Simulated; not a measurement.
**HBrO (triplet): correlated methods under varied settings at distance Br1–H2 along a hydrogen transfer = 1.669 Å**

What do other methods and options give for HBrO (triplet) at this geometry, and how long do they take?

The runs use an electronic-structure code, Gaussian basis; the settings change from run to run.

8 further runs of the same task are left out: 1 for a mislabelled method, 4 that didn't finish, 3 set aside as unsound or not needed.

### Step 1. The geometry

The geometry derives from fragments relaxed apart (PBE0/def2-TZVP) and kept rigid, so it is no stationary point. A hydrogen atom is moved between rigid fragments. No spin-orbit coupling is included. The filled d shell of Br may be among the frozen orbitals whatever the setting's name suggests; the logs give the count.

3 atoms, charge 0, spin multiplicity 3.

Atoms are counted from 1 here; the program's logs count them from 0.

Bond lengths: Br1–H2 1.669 Å, H2–O3 1.089 Å. Angles: Br1–H2–O3 180.0°.

### Step 2. BCCD(T) on ROHF/STO-3G

File in.yaml:

```yaml
crystal:
  periodic: [false, false, false]
  atoms:
    - {symbol: Br, position_ang: [0.000000, 0.000000, -1.475667]}
    - {symbol: H, position_ang: [0.000000, 0.000000, 0.193333]}
    - {symbol: O, position_ang: [0.000000, 0.000000, 1.282333]}
basis:
  gaussian: {orbitals: STO-3G, fitting: {mean_field: def2-universal-jkfit}}
magnetization: {spin_polarized: false, initial_magnetization: 2}
hamiltonian: {pseudopotentials: {relativity: scalar}}
correlation: {method: bccd_t, electrons: outside_noble_gas}
scf: {lower_state_search: light}
output: {forces: true}
```

On the command line:

```sh
$ dft run in.yaml --threads 1 --pin off --events-out ev --progress --plain --max-ram 2393MiB
```

What it wrote, cut to the lines that bear on the results:

```text
Functional definition: HF
  name "HF"
  cite "Fock, Z. Phys. 61, 126 (1930) doi:10.1007/BF01340294"
  parent pbe
[...]
361 factors; integrals over basis functions are off by at most 1.8e-2 eV
[...]
mean field -71931.34443459 eV, -2643.4281511548 hartree, gradient 1.9e-6 eV, S^2 2.000000; 17 other end points of the search recorded, 0 dependent functions left out
[...]
determinant -71931.34443459 eV, -2643.4281511548 hartree, with singles and doubles -71932.49062229 eV, -2643.4702727759 hartree
determinant -71930.86182435 eV, -2643.4104155555 hartree, with singles and doubles -71931.47311112 eV, -2643.4328799299 hartree
determinant -71930.57817299 eV, -2643.3999915604 hartree, with singles and doubles -71931.31765880 eV, -2643.4271671625 hartree
determinant -71930.55565603 eV, -2643.3991640773 hartree, with singles and doubles -71931.27432780 eV, -2643.4255747778 hartree
15 core orbitals not correlated: weight in the atoms' cores, before any rotation towards them, 1.000 or more for the frozen orbitals, at most 0.000 for the correlated occupied ones
reference -71931.34443459 eV, -2643.4281511548 hartree; 8, 6 occupied and 1, 3 virtual orbitals, 361 factors
second order -0.61190624 eV of doubles, -0.15708529 eV of singles
cycle   1  -1.15155189 eV  change   -5.4e-3 eV  update   6.0e-3
[...]
cycle  11  -1.14500654 eV  change   -2.0e-7 eV  update   2.2e-7
perturbative correction -0.00306488 eV, -0.0001126324 hartree
[...]
Total energy: -71932.49250602 eV, -2643.4703420015 hartree
Relativity: scalar
Atom 0 at     0.000000     0.000000    -1.475667 Å, force     0.000000     0.000000    -1.303218 eV/Å
Atom 1 at     0.000000     0.000000     0.193333 Å, force    -0.000000    -0.000000    -1.191228 eV/Å
Atom 2 at     0.000000     0.000000     1.282333 Å, force     0.000000     0.000000     2.494446 eV/Å
Dipole moment:    -0.000000    -0.000000     0.058522 e Å
```

Run time: 2.3 s. Hardware: 1 thread of Arm Neoverse V2, shared host.

From the report: correlation -1.1481 eV; largest double amplitude 0.11.

### Step 3. CCSD on ROHF/def2-SVPD

File in.yaml:

```yaml
crystal:
  periodic: [false, false, false]
  atoms:
    - {symbol: Br, position_ang: [0.000000, 0.000000, -1.475667]}
    - {symbol: H, position_ang: [0.000000, 0.000000, 0.193333]}
    - {symbol: O, position_ang: [0.000000, 0.000000, 1.282333]}
basis:
  gaussian: {orbitals: def2-SVPD, fitting: {mean_field: def2-universal-jkfit}}
magnetization: {spin_polarized: false, initial_magnetization: 2}
correlation: {method: ccsd, electrons: outside_noble_gas}
accuracy: high
scf: {omitted_lower_state_checks: [cluster_reference]}
output: {forces: true}
```

Launched as before.

What it wrote, cut to the lines that bear on the results:

```text
Functional definition: HF
  name "HF"
  cite "Fock, Z. Phys. 61, 126 (1930) doi:10.1007/BF01340294"
  parent pbe
[...]
361 factors; integrals over basis functions are off by at most 2.5e-1 eV
[...]
mean field -72038.30401830 eV, -2647.3588433562 hartree, gradient 1.9e-8 eV, S^2 2.000000; 15 other end points of the search recorded, 0 dependent functions left out
15 core orbitals not correlated: weight in the atoms' cores, before any rotation towards them, 1.000 or more for the frozen orbitals, at most 0.000 for the correlated occupied ones
reference -72038.30401830 eV, -2647.3588433562 hartree; 8, 6 occupied and 49, 51 virtual orbitals, 361 factors
second order -7.77515426 eV of doubles, -0.21132636 eV of singles
cycle   1  -8.46990209 eV  change   -4.8e-1 eV  update   7.3e-2
[...]
cycle  28  -8.75381472 eV  change  -5.3e-10 eV  update  3.7e-10
[...]
Total energy: -72047.05783301 eV, -2647.6805401134 hartree
Atom 0 at     0.000000     0.000000    -1.475667 Å, force     0.000000     0.000000    -1.426347 eV/Å
Atom 1 at     0.000000     0.000000     0.193333 Å, force    -0.000000    -0.000000     2.347679 eV/Å
Atom 2 at     0.000000     0.000000     1.282333 Å, force    -0.000000     0.000000    -0.921332 eV/Å
Dipole moment:    -0.000000    -0.000000    -0.235107 e Å
Checks for a lower state left out: cluster_reference
```

Run time: 18 s. Hardware: 1 thread of Arm Neoverse V2, shared host; peak memory 0.29 GiB.

From the report: correlation -8.7538 eV; T1 0.027; largest double amplitude 0.05.

### Step 4. HF/aug-cc-pVDZ

File in.yaml:

```yaml
crystal:
  periodic: [false, false, false]
  atoms:
    - {symbol: Br, position_ang: [0.000000, 0.000000, -1.475667]}
    - {symbol: H, position_ang: [0.000000, 0.000000, 0.193333]}
    - {symbol: O, position_ang: [0.000000, 0.000000, 1.282333]}
basis:
  gaussian: {orbitals: aug-cc-pVDZ}
magnetization: {spin_polarized: true, initial_magnetization: 2}
hamiltonian: {xc: hf}
accuracy: high
output: {forces: true, orbitals: {seedname: orbitals}}
```

The command is unchanged.

What it wrote, cut to the lines that bear on the results:

```text
Functional definition: HF
  name "HF"
  cite "Fock, Z. Phys. 61, 126 (1930) doi:10.1007/BF01340294"
  parent pbe
[...]
1172 factors; integrals over basis functions are off by at most 4.6e-9 eV
[...]
mean field -72048.44737318 eV, -2647.7316047727 hartree, gradient 2.3e-8 eV, S^2 2.054892; 3 other end points of the search recorded, 0 dependent functions left out
[...]
reference -72048.44737318 eV, -2647.7316047727 hartree; 23, 21 occupied and 45, 47 virtual orbitals, 1172 factors
Total energy: -72048.44737318 eV, -2647.7316047727 hartree
Atom 0 at     0.000000     0.000000    -1.475667 Å, force    -0.000000     0.000000    -1.583897 eV/Å
Atom 1 at     0.000000     0.000000     0.193333 Å, force     0.000000    -0.000000     2.521447 eV/Å
Atom 2 at     0.000000     0.000000     1.282333 Å, force    -0.000000     0.000000    -0.937549 eV/Å
Dipole moment:    -0.000000     0.000000    -0.207573 e Å
```

Wall time 6 s (1 thread of Arm Neoverse V2, shared host).

From the report: ⟨S²⟩ of the determinant 2.055 (pure triplet: 2.00).

### Step 5. BCCD(T) on UHF/cc-pVDZ

in.yaml: that of step 4 with these lines changed.

```diff
@@ -7,6 +7,4 @@
 basis:
-  gaussian: {orbitals: aug-cc-pVDZ}
+  gaussian: {orbitals: cc-pVDZ}
 magnetization: {spin_polarized: true, initial_magnetization: 2}
-hamiltonian: {xc: hf}
-accuracy: high
-output: {forces: true, orbitals: {seedname: orbitals}}
+correlation: {method: bccd_t, electrons: outside_noble_gas}
```

The command is unchanged.

What it wrote, cut to the lines that bear on the results:

```text
Functional definition: HF
  name "HF"
  cite "Fock, Z. Phys. 61, 126 (1930) doi:10.1007/BF01340294"
  parent pbe
[...]
490 factors; integrals over basis functions are off by at most 1.5e-3 eV
[...]
mean field -72048.19557130 eV, -2647.7223512243 hartree, gradient 2.2e-6 eV, S^2 2.050953; 17 other end points of the search recorded, 0 dependent functions left out
determinant -72048.19557130 eV, -2647.7223512243 hartree, with singles and doubles -72055.90833809 eV, -2648.0057901760 hartree
determinant -72047.75324422 eV, -2647.7060960041 hartree, with singles and doubles -72055.44411477 eV, -2647.9887302837 hartree
determinant -72047.68866702 eV, -2647.7037228357 hartree, with singles and doubles -72055.31773532 eV, -2647.9840859244 hartree
determinant -72047.53979626 eV, -2647.6982519362 hartree, with singles and doubles -72054.96555225 eV, -2647.9711434355 hartree
[...]
determinant -72044.97828209 eV, -2647.6041180267 hartree, with singles and doubles -72053.64617963 eV, -2647.9226573859 hartree
determinant -72048.19557130 eV, -2647.7223512243 hartree, with singles and doubles -72055.90939261 eV, -2648.0058289288 hartree
determinant -72047.75324422 eV, -2647.7060960041 hartree, with singles and doubles -72055.46551985 eV, -2647.9895169057 hartree
15 core orbitals not correlated: weight in the atoms' cores, before any rotation towards them, 1.000 or more for the frozen orbitals, at most 0.000 for the correlated occupied ones
reference -72048.19557130 eV, -2647.7223512243 hartree; 8, 6 occupied and 23, 25 virtual orbitals, 490 factors
second order -6.89037832 eV of doubles, -0.00000000 eV of singles
cycle   1  -7.70258420 eV  change    1.1e-2 eV  update   3.8e-3
[...]
cycle   9  -7.70345484 eV  change    2.3e-6 eV  update   3.1e-6
perturbative correction -0.13468969 eV, -0.0049497548 hartree
Total energy: -72056.03371583 eV, -2648.0103977229 hartree
```

Run time: 11 s. Hardware: 1 thread of Arm Neoverse V2, shared host.

From the report: ⟨S²⟩ of the determinant 2.051 (pure triplet: 2.00); correlation -7.8381 eV; largest double amplitude 0.06.

### Step 6. BCCD(T) on ROHF/cc-pVDZ

in.yaml: that of step 5 with these lines changed.

```diff
@@ -8,3 +8,4 @@
   gaussian: {orbitals: cc-pVDZ}
-magnetization: {spin_polarized: true, initial_magnetization: 2}
+magnetization: {spin_polarized: false, initial_magnetization: 2}
 correlation: {method: bccd_t, electrons: outside_noble_gas}
+accuracy: high
```

The command is unchanged.

What it wrote, cut to the lines that bear on the results:

```text
Functional definition: HF
  name "HF"
  cite "Fock, Z. Phys. 61, 126 (1930) doi:10.1007/BF01340294"
  parent pbe
[...]
815 factors; integrals over basis functions are off by at most 4.6e-9 eV
[...]
mean field -72047.76097738 eV, -2647.7063801924 hartree, gradient 1.1e-8 eV, S^2 2.000000; 17 other end points of the search recorded, 0 dependent functions left out
[...]
determinant -72047.76097738 eV, -2647.7063801924 hartree, with singles and doubles -72055.89765019 eV, -2648.0053974028 hartree
determinant -72047.55533854 eV, -2647.6988231045 hartree, with singles and doubles -72055.43886662 eV, -2647.9885374177 hartree
determinant -72047.49286237 eV, -2647.6965271474 hartree, with singles and doubles -72055.31213680 eV, -2647.9838801828 hartree
determinant -72047.34837903 eV, -2647.6912174825 hartree, with singles and doubles -72054.95062143 eV, -2647.9705947377 hartree
determinant -72044.79078066 eV, -2647.5972274762 hartree, with singles and doubles -72052.69080951 eV, -2647.8875481816 hartree
determinant -72047.76097738 eV, -2647.7063801924 hartree, with singles and doubles -72055.89794367 eV, -2648.0054081879 hartree
determinant -72047.55533854 eV, -2647.6988231045 hartree, with singles and doubles -72055.46130302 eV, -2647.9893619400 hartree
15 core orbitals not correlated: weight in the atoms' cores, before any rotation towards them, 1.000 or more for the frozen orbitals, at most 0.000 for the correlated occupied ones
reference -72047.76097738 eV, -2647.7063801924 hartree; 8, 6 occupied and 23, 25 virtual orbitals, 815 factors
second order -7.20239714 eV of doubles, -0.20914097 eV of singles
cycle   1  -8.14053589 eV  change   -3.6e-3 eV  update   8.6e-3
[...]
cycle  21  -8.13588697 eV  change  -4.2e-10 eV  update   1.0e-9
perturbative correction -0.13473634 eV, -0.0049514690 hartree
Total energy: -72056.03160069 eV, -2648.0103199929 hartree
```

It took 14 s on 1 thread of Arm Neoverse V2, shared host.

From the report: correlation -8.2706 eV; largest double amplitude 0.06.

### Step 7. BCCD on ROHF/cc-pVDZ

in.yaml: that of step 6 with these lines changed.

```diff
@@ -9,3 +9,2 @@
 magnetization: {spin_polarized: false, initial_magnetization: 2}
-correlation: {method: bccd_t, electrons: outside_noble_gas}
-accuracy: high
+correlation: {method: bccd, electrons: outside_noble_gas}
```

Same command.

What it wrote, cut to the lines that bear on the results:

```text
Functional definition: HF
  name "HF"
  cite "Fock, Z. Phys. 61, 126 (1930) doi:10.1007/BF01340294"
  parent pbe
[...]
490 factors; integrals over basis functions are off by at most 1.5e-3 eV
[...]
mean field -72047.76092399 eV, -2647.7063782304 hartree, gradient 4.7e-6 eV, S^2 2.000000; 17 other end points of the search recorded, 0 dependent functions left out
[...]
determinant -72047.76092399 eV, -2647.7063782304 hartree, with singles and doubles -72055.89759398 eV, -2648.0053953370 hartree
determinant -72047.55529155 eV, -2647.6988213775 hartree, with singles and doubles -72055.43881684 eV, -2647.9885355884 hartree
determinant -72047.49281534 eV, -2647.6965254193 hartree, with singles and doubles -72055.31208605 eV, -2647.9838783175 hartree
determinant -72047.34833475 eV, -2647.6912158552 hartree, with singles and doubles -72054.95056701 eV, -2647.9705927379 hartree
determinant -72044.79071945 eV, -2647.5972252269 hartree, with singles and doubles -72052.69074351 eV, -2647.8875457562 hartree
determinant -72047.76092399 eV, -2647.7063782304 hartree, with singles and doubles -72055.89788730 eV, -2648.0054061166 hartree
determinant -72047.55529155 eV, -2647.6988213775 hartree, with singles and doubles -72055.46125240 eV, -2647.9893600800 hartree
15 core orbitals not correlated: weight in the atoms' cores, before any rotation towards them, 1.000 or more for the frozen orbitals, at most 0.000 for the correlated occupied ones
reference -72047.76092399 eV, -2647.7063782304 hartree; 8, 6 occupied and 23, 25 virtual orbitals, 490 factors
second order -7.20238212 eV of doubles, -0.20914083 eV of singles
cycle   1  -8.14053311 eV  change   -3.6e-3 eV  update   8.6e-3
[...]
cycle  10  -8.13588787 eV  change    1.7e-6 eV  update   1.3e-5
Total energy: -72055.89681187 eV, -2648.0053665950 hartree
```

It took 10 s on 1 thread of Arm Neoverse V2, shared host.

From the report: correlation -8.1359 eV; largest double amplitude 0.06.

### Step 8. CCSD on UHF/cc-pVDZ

in.yaml: that of step 7 with these lines changed.

```diff
@@ -8,3 +8,4 @@
   gaussian: {orbitals: cc-pVDZ}
-magnetization: {spin_polarized: false, initial_magnetization: 2}
-correlation: {method: bccd, electrons: outside_noble_gas}
+magnetization: {spin_polarized: true, initial_magnetization: 2}
+correlation: {method: ccsd, electrons: all}
+accuracy: high
```

The command is unchanged.

What it wrote, cut to the lines that bear on the results:

```text
Functional definition: HF
  name "HF"
  cite "Fock, Z. Phys. 61, 126 (1930) doi:10.1007/BF01340294"
  parent pbe
[...]
815 factors; integrals over basis functions are off by at most 4.6e-9 eV
[...]
mean field -72048.19562570 eV, -2647.7223532235 hartree, gradient 9.7e-8 eV, S^2 2.050953; 18 other end points of the search recorded, 0 dependent functions left out
determinant -72048.19562570 eV, -2647.7223532235 hartree, with singles and doubles -72056.46221478 eV, -2648.0261447689 hartree
determinant -72047.75329075 eV, -2647.7060977139 hartree, with singles and doubles -72055.99776337 eV, -2648.0090764945 hartree
determinant -72047.68871360 eV, -2647.7037245473 hartree, with singles and doubles -72055.87124713 eV, -2648.0044271084 hartree
determinant -72047.53984037 eV, -2647.6982535570 hartree, with singles and doubles -72055.52447777 eV, -2647.9916835695 hartree
determinant -72046.97546031 eV, -2647.6775129723 hartree, with singles and doubles -72055.85196713 eV, -2648.0037185813 hartree
determinant -72045.05927617 eV, -2647.6070945041 hartree, with singles and doubles -72053.23858278 eV, -2647.9076784778 hartree
determinant -72044.97834315 eV, -2647.6041202704 hartree, with singles and doubles -72054.19903104 eV, -2647.9429743004 hartree
determinant -72048.19562570 eV, -2647.7223532235 hartree, with singles and doubles -72056.46325466 eV, -2648.0261829838 hartree
determinant -72047.75329075 eV, -2647.7060977139 hartree, with singles and doubles -72056.01895902 eV, -2648.0098554200 hartree
reference -72048.19562570 eV, -2647.7223532235 hartree; 23, 21 occupied and 23, 25 virtual orbitals, 815 factors
second order -7.51274942 eV of doubles, -0.00000000 eV of singles
cycle   1  -8.26762963 eV  change   -6.7e-7 eV  update   1.4e-6
[...]
cycle  11  -8.26762946 eV  change    3.1e-9 eV  update   1.6e-9
Total energy: -72056.46325516 eV, -2648.0261830023 hartree
```

Wall time 45 s (1 thread of Arm Neoverse V2, shared host); peak memory 0.26 GiB.

From the report: ⟨S²⟩ of the determinant 2.051 (pure triplet: 2.00); correlation -8.2676 eV; T1 0.008; largest double amplitude 0.06.

### Step 9. The runs in one table

Where basis and cores are those of an earlier UCCSDT(Q)/cc-pVDZ run (-72056.0650 eV), and the state is the same kind, the miss against it is given.

| level | correlated | functions | energy (eV) | from UCCSDT(Q) (meV) | time |
| --- | --- | --- | --- | --- | --- |
| BCCD(T) on ROHF/STO-3G (relativity set) | outside noble gas | 24 | -71932.4925 |  | 2.3 s |
| CCSD on ROHF/def2-SVPD | outside noble gas | 72 | -72047.0578 |  | 18 s |
| HF/aug-cc-pVDZ |  | 68 | -72048.4474 |  | 6 s |
| BCCD(T) on UHF/cc-pVDZ | outside noble gas | 46 | -72056.0337 | 31.3 | 11 s |
| BCCD(T) on ROHF/cc-pVDZ | outside noble gas | 46 | -72056.0316 | 33.4 | 14 s |
| BCCD on ROHF/cc-pVDZ | outside noble gas | 46 | -72055.8968 | 168.2 | 10 s |
| CCSD on UHF/cc-pVDZ | all | 46 | -72056.4633 |  | 45 s |

### Step 10. What came out

| quantity | value |
| --- | --- |
| runs | 7 |
| quickest | BCCD(T) on ROHF/STO-3G (relativity set), 2.3 s |
| slowest | CCSD on UHF/cc-pVDZ, 45 s |

In words: Total energies in different bases, with other cores or another treatment of relativity can't be set against each other. CCSD on UHF/cc-pVDZ took 19 times as long as BCCD(T) on ROHF/STO-3G (relativity set); the jobs differ in more than the method. Among the correlated runs with a miss given, it spans +31 to +168 meV.
